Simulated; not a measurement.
**C2H7BN radical: trial inputs and their diagnosis**

Aim: try 3 inputs for C2H7BN radical as typed, read how each ends, and find what has to change.

Method: the settings change from run to run; program: unnamed code, Gaussian basis.

## (1) The molecule

An earlier PBE0-D4 in a triple-zeta def2 set relaxation fixed the geometry.

SMILES `B[N]CC`, 11 atoms, charge 0, spin multiplicity 2.

Atoms are counted from 1 here; the program's logs count them from 0.

Bond lengths: B1–N2 1.333 Å, B1–H5 1.204 Å, B1–H6 1.210 Å, N2–C3 1.393 Å, C3–C4 1.521 Å, C3–H7 1.099 Å, C3–H8 1.104 Å, C4–H9 1.092 Å, C4–H10 1.091 Å, C4–H11 1.091 Å. Angles: N2–B1–H5 121.1°, N2–B1–H6 118.7°, H5–B1–H6 120.2°, B1–N2–C3 164.9°, N2–C3–C4 114.2°, N2–C3–H7 109.7°, N2–C3–H8 107.3°, C4–C3–H7 110.5°, C4–C3–H8 109.9°, H7–C3–H8 104.9°, C3–C4–H9 110.3°, C3–C4–H10 110.6°, C3–C4–H11 110.6°, H9–C4–H10 108.4°, H9–C4–H11 108.7°, H10–C4–H11 108.2°.

## (2) Input 1

in.yaml reads:

```yaml
crystal:
  periodic: [false, false, false]
  atoms:
    - {symbol: B, position_ang: [-0.547310, 2.020345, 0.210182]}
    - {symbol: N, position_ang: [-0.573047, 0.873219, -0.380671]}
    - {symbol: C, position_ang: [0.178797, -0.522303, -0.538234]}
    - {symbol: C, position_ang: [0.215394, -1.569193, 0.437629]}
    - {symbol: H, position_ang: [-1.401174, 2.370357, 0.557201]}
    - {symbol: H, position_ang: [0.304079, 2.751848, -0.131403]}
    - {symbol: H, position_ang: [-0.593186, -0.964567, -1.325562]}
    - {symbol: H, position_ang: [0.778337, -0.125900, -1.222679]}
    - {symbol: H, position_ang: [0.887101, -2.441641, 0.079585]}
    - {symbol: H, position_ang: [-0.568258, -1.663312, 0.966121]}
    - {symbol: H, position_ang: [1.186769, -0.964950, 1.226142]}
basis:
  gaussian: {orbitals: def2-mTZVP}
magnetization: {spin_polarized: true, initial_magnetization: 1}
hamiltonian: {xc: {name: PBE0-DH}}
relax: {f_tol: 0.0001, max_steps: 1}
output: {forces: true}
```

On the command line:

```sh
dft run in.yaml --threads 4 --pin off --events-out ev --progress --plain --max-ram 10444MiB
```

Log:

```text
Functional definition: PBE0-DH
  name "PBE0-DH"
  cite "Brémond & Adamo, J. Chem. Phys. 135, 024106 (2011) doi:10.1063/1.3604569"
  cite "Perdew, Burke & Ernzerhof, Phys. Rev. Lett. 77, 3865 (1996) doi:10.1103/PhysRevLett.77.3865"
  parameter a = 1/2
  parameter c = 1/8
  exchange = (1 - a)*pbe_x + a*exact_x
  correlation = (1 - c)*pbe_c + c*(mp2_os + mp2_ss)
992 factors; integrals over basis functions are off by at most 5.7e-4 eV
mean field evaluation 1: about -4336.1884 eV, gradient 3.3e1 eV
mean field evaluation 2: about -4336.4105 eV, gradient 3.3e1 eV
mean field evaluation 4: about -4341.7290 eV, gradient 5.7e0 eV
mean field evaluation 8: about -4341.9235 eV, gradient 7.5e-1 eV
mean field evaluation 16: about -4341.9315 eV, gradient 5.8e-3 eV
mean field -4341.93151700 eV, -159.5630401829 hartree, gradient 8.2e-6 eV, S^2 0.763067; 0 other end points of the search recorded, 0 dependent functions left out
4 core orbitals not correlated: weight in the atoms' cores, before any rotation towards them, 1.000 or more for the frozen orbitals, at most 0.000 for the correlated occupied ones
reference -4341.93154005 eV, -159.5630410299 hartree; 12, 11 occupied and 81, 82 virtual orbitals, 992 factors
second order -17.36309212 eV of doubles, -0.00000000 eV of singles
the calculation of the forces begins
relax step   1: F+E_penalty+E_count = -4344.10190352 eV  Δ(F+E_penalty+E_count) = +0.000e0 eV  max|allowed force component| = 1.275e1 eV/Å  Δτ_max = 0.0000 Å  (41 SCF iters, accepted)
Error: geometry relaxation did not converge after 1 steps: max|allowed force component| = 1.27e1 eV/Å (threshold 1.0e-4). Raise `relax.max_steps` over both its present limit and 1, loosen `relax.f_tol`, or start from a geometry closer to equilibrium. Where this run's directory can be resumed (`checkpoint.write`), a resume goes on for up to `relax.max_steps` more
```

Wall time 3.6 s (4 threads of Intel Xeon Platinum 8488C, shared host); peak memory 0.35 GiB.

**Diagnosis.** The run did not converge. The relaxation is allowed too few steps for its threshold. The start was also shaken off the relaxed geometry, so there is far to go. Cure: raise relax.max_steps.

## (3) Input 2

in.yaml reads:

```yaml
crystal:
  periodic: [true, true, true]
  atoms:
    - {symbol: B, position_ang: [-0.493354, 2.100611, 0.190249]}
    - {symbol: N, position_ang: [-0.577104, 0.723616, -0.257829]}
    - {symbol: C, position_ang: [-0.107695, -0.351563, -0.387438]}
    - {symbol: C, position_ang: [0.128269, -1.512355, 0.517449]}
    - {symbol: H, position_ang: [-1.744516, 2.339226, 0.831857]}
    - {symbol: H, position_ang: [0.592131, 2.713619, -0.168805]}
    - {symbol: H, position_ang: [-0.403952, -0.933533, -1.491025]}
    - {symbol: H, position_ang: [0.951106, -0.213099, -1.363988]}
    - {symbol: H, position_ang: [1.062394, -2.839980, -0.003439]}
    - {symbol: H, position_ang: [-0.579557, -1.627263, 1.026286]}
    - {symbol: H, position_ang: [1.223471, -0.680774, 0.972821]}
basis:
  gaussian: {orbitals: "6-31G*"}
magnetization: {spin_polarized: true, initial_magnetization: 1}
hamiltonian: {xc: {name: wB97}}
accuracy: high
```

The command is unchanged.

Log:

```text
Error: YAML parse error: error: line 2 column 3: crystal: missing field `lattice` (a structure is typed as `lattice` and `atoms`, a molecule's as `atoms` in Å alone, or read from a run's directory, `checkpoint`)
 --> <input>:2:3
  |
1 | crystal:
2 |   periodic: [true, true, true]
  |   ^ crystal: missing field `lattice` (a structure is typed as `lattice` and `atoms`, a molecule's as `atoms` in Å alone, or read from a run's directory, `checkpoint`)
3 |   atoms:
4 |     - {symbol: B, position_ang: [-0.493354, 2.100611, 0.190249]}
  |
```

It took 0.05 s on 4 threads of Intel Xeon Platinum 8488C, shared host.

Diagnosis: The program refused the input. The molecule is marked periodic without a cell. Its coordinates are also moved off the relaxed structure (shortest distance 0.88 Å, against 1.09 Å), and have to be restored too. To mend it, set periodic to false, or give a lattice.

## (4) Input 3

in.yaml reads:

```yaml
crystal:
  periodic: [false, false, false]
  atoms:
    - {symbol: B, position_ang: [-0.550993, 2.050387, 0.161563]}
    - {symbol: N, position_ang: [0.110664, -0.406150, -0.342991]}
    - {symbol: C, position_ang: [0.060664, -0.456150, -0.642991]}
    - {symbol: C, position_ang: [0.405703, -1.447682, 0.457286]}
    - {symbol: H, position_ang: [-1.575550, 2.458340, 0.643793]}
    - {symbol: H, position_ang: [0.377103, 2.804627, -0.022818]}
    - {symbol: H, position_ang: [-0.667098, -0.893215, -1.341365]}
    - {symbol: H, position_ang: [0.954282, -0.250203, -1.257493]}
    - {symbol: H, position_ang: [0.781058, -2.378254, 0.025948]}
    - {symbol: H, position_ang: [-0.476783, -1.677855, 1.056675]}
    - {symbol: H, position_ang: [1.169921, -1.035950, 1.118550]}
basis:
  gaussian: {orbitals: pcseg-2}
magnetization: {spin_polarized: true, initial_magnetization: 1}
hamiltonian: {xc: {name: B97M-V}}
accuracy: high
scf: {lower_state_search: off}
output: {forces: true}
```

Launched as before.

Log:

```text
Functional definition: B97M-V
  name "B97M-V"
  cite "Mardirossian & Head-Gordon, J. Chem. Phys. 142, 074111 (2015) doi:10.1063/1.4907719"
  cite "Becke, J. Chem. Phys. 107, 8554 (1997) doi:10.1063/1.475007"
  cite "Vydrov & Van Voorhis, J. Chem. Phys. 133, 244103 (2010) doi:10.1063/1.3521275"
  # Of w^i u^j: cxij and so on, Table III.
  parameter cx00 = 1.000
  parameter cx01 = 1.308
  parameter cx02 = 1.901
  parameter cx10 = 0.416
  parameter cx11 = 3.070
  parameter css00 = 1.000
  parameter css02 = -1.855
  parameter css10 = -5.668
  parameter css32 = -20.497
  parameter css42 = -20.364
  parameter cos00 = 1.000
  parameter cos01 = 1.573
  parameter cos03 = -6.298
  parameter cos10 = 2.535
  parameter cos32 = -6.427
  parameter b = 6.0
  parameter c = 0.01
  gx(w, u) = cx00 + cx01*u + cx02*u^2 + (cx10 + cx11*u)*w
  gss(w, u) = css00 + css02*u^2 + css10*w + (css32*w^3 + css42*w^4)*u^2
  gos(w, u) = cos00 + cos01*u + cos03*u^3 + cos10*w + cos32*w^3*u^2
  exchange = spin_sum(e_x_unif_s*gx(b97_w, b97_u_x))
  correlation = spin_sum(e_c_pw_mod_same_spin*gss(b97_w, b97_u_same))
      + integral(e_c_pw_mod_opposite_spin*gos(b97_w_opposite, b97_u_opposite)) + vv10(b, c)
these checks for a lower state are left out or cut short: stability, starts, cluster_reference, orbital_swaps, neighbouring_geometries, increment
3772 factors; integrals over basis functions are off by at most 3.5e-9 eV
mean field evaluation 1: about -3851.3351 eV, gradient 9.2e1 eV
mean field evaluation 2: about -3780.8789 eV, gradient 1.2e2 eV
mean field evaluation 4: about -3837.7812 eV, gradient 5.8e1 eV
mean field evaluation 8: about -3882.6466 eV, gradient 6.0e-1 eV
mean field evaluation 16: about -3882.6388 eV, gradient 1.8e-8 eV
mean field -3882.63884666 eV, -142.6843458677 hartree, gradient 3.3e-8 eV, S^2 0.762337; 0 other end points of the search recorded, 0 dependent functions left out
the calculation of the forces begins
reference -3882.63885376 eV, -142.6843461286 hartree; 16, 15 occupied and 202, 203 virtual orbitals, 3772 factors
Total energy: -3882.63885376 eV, -142.6843461286 hartree
Atom 0 at    -0.550993     2.050387     0.161563 Å, force     0.346897    -0.949737     0.264652 eV/Å
Atom 1 at     0.110664    -0.406150    -0.342991 Å, force   512.133146   528.625301  3123.252541 eV/Å
Atom 2 at     0.060664    -0.456150    -0.642991 Å, force  -524.667899  -508.198580 -3129.391656 eV/Å
Atom 3 at     0.405703    -1.447682     0.457286 Å, force     7.207599   -20.612641    21.268481 eV/Å
Atom 4 at    -1.575550     2.458340     0.643793 Å, force     0.165299     0.295149    -0.133023 eV/Å
Atom 5 at     0.377103     2.804627    -0.022818 Å, force    -0.372235     0.227850     0.048904 eV/Å
Atom 6 at    -0.667098    -0.893215    -1.341365 Å, force    -3.888445    -1.958810    -5.024286 eV/Å
Atom 7 at     0.954282    -0.250203    -1.257493 Å, force     9.295734     1.551752    -9.243459 eV/Å
Atom 8 at     0.781058    -2.378254     0.025948 Å, force    -0.168321     0.634049    -0.365120 eV/Å
Atom 9 at    -0.476783    -1.677855     1.056675 Å, force     0.234482     0.468465    -0.401785 eV/Å
Atom 10 at     1.169921    -1.035950     1.118550 Å, force    -0.286257    -0.082798    -0.275249 eV/Å
Dipole moment:     0.171876    -1.023188     0.244462 e Å
Checks for a lower state left out: stability, starts, cluster_reference, orbital_swaps, neighbouring_geometries, increment
```

It took 22 s on 4 threads of Intel Xeon Platinum 8488C, shared host; peak memory 1 GiB.

**Diagnosis.** It ended without an error, which proves nothing about the input. One atom was put on top of another. The shortest distance is 0.31 Å (N2–C3), against 1.09 Å in the relaxed molecule. Its energy is no property of the relaxed molecule. Fix: restore the atom's position.

## (5) How the tries ended

```
input               level          ended                                                      cause    time
    1  PBE0-DH/def2-mTZVP  not converged  the relaxation is allowed too few steps for its threshold   3.6 s
    2         wB97/6-31G*        refused             the molecule is marked periodic without a cell  0.05 s
    3      B97M-V/pcseg-2      converged                         one atom was put on top of another    22 s
```

In words: 1 not converged, 1 refused, 1 converged. A refusal costs next to no computing time. The dangerous case is the input that converges on a wrong geometry, charge, spin, basis or grid: often only a look at the input shows it.
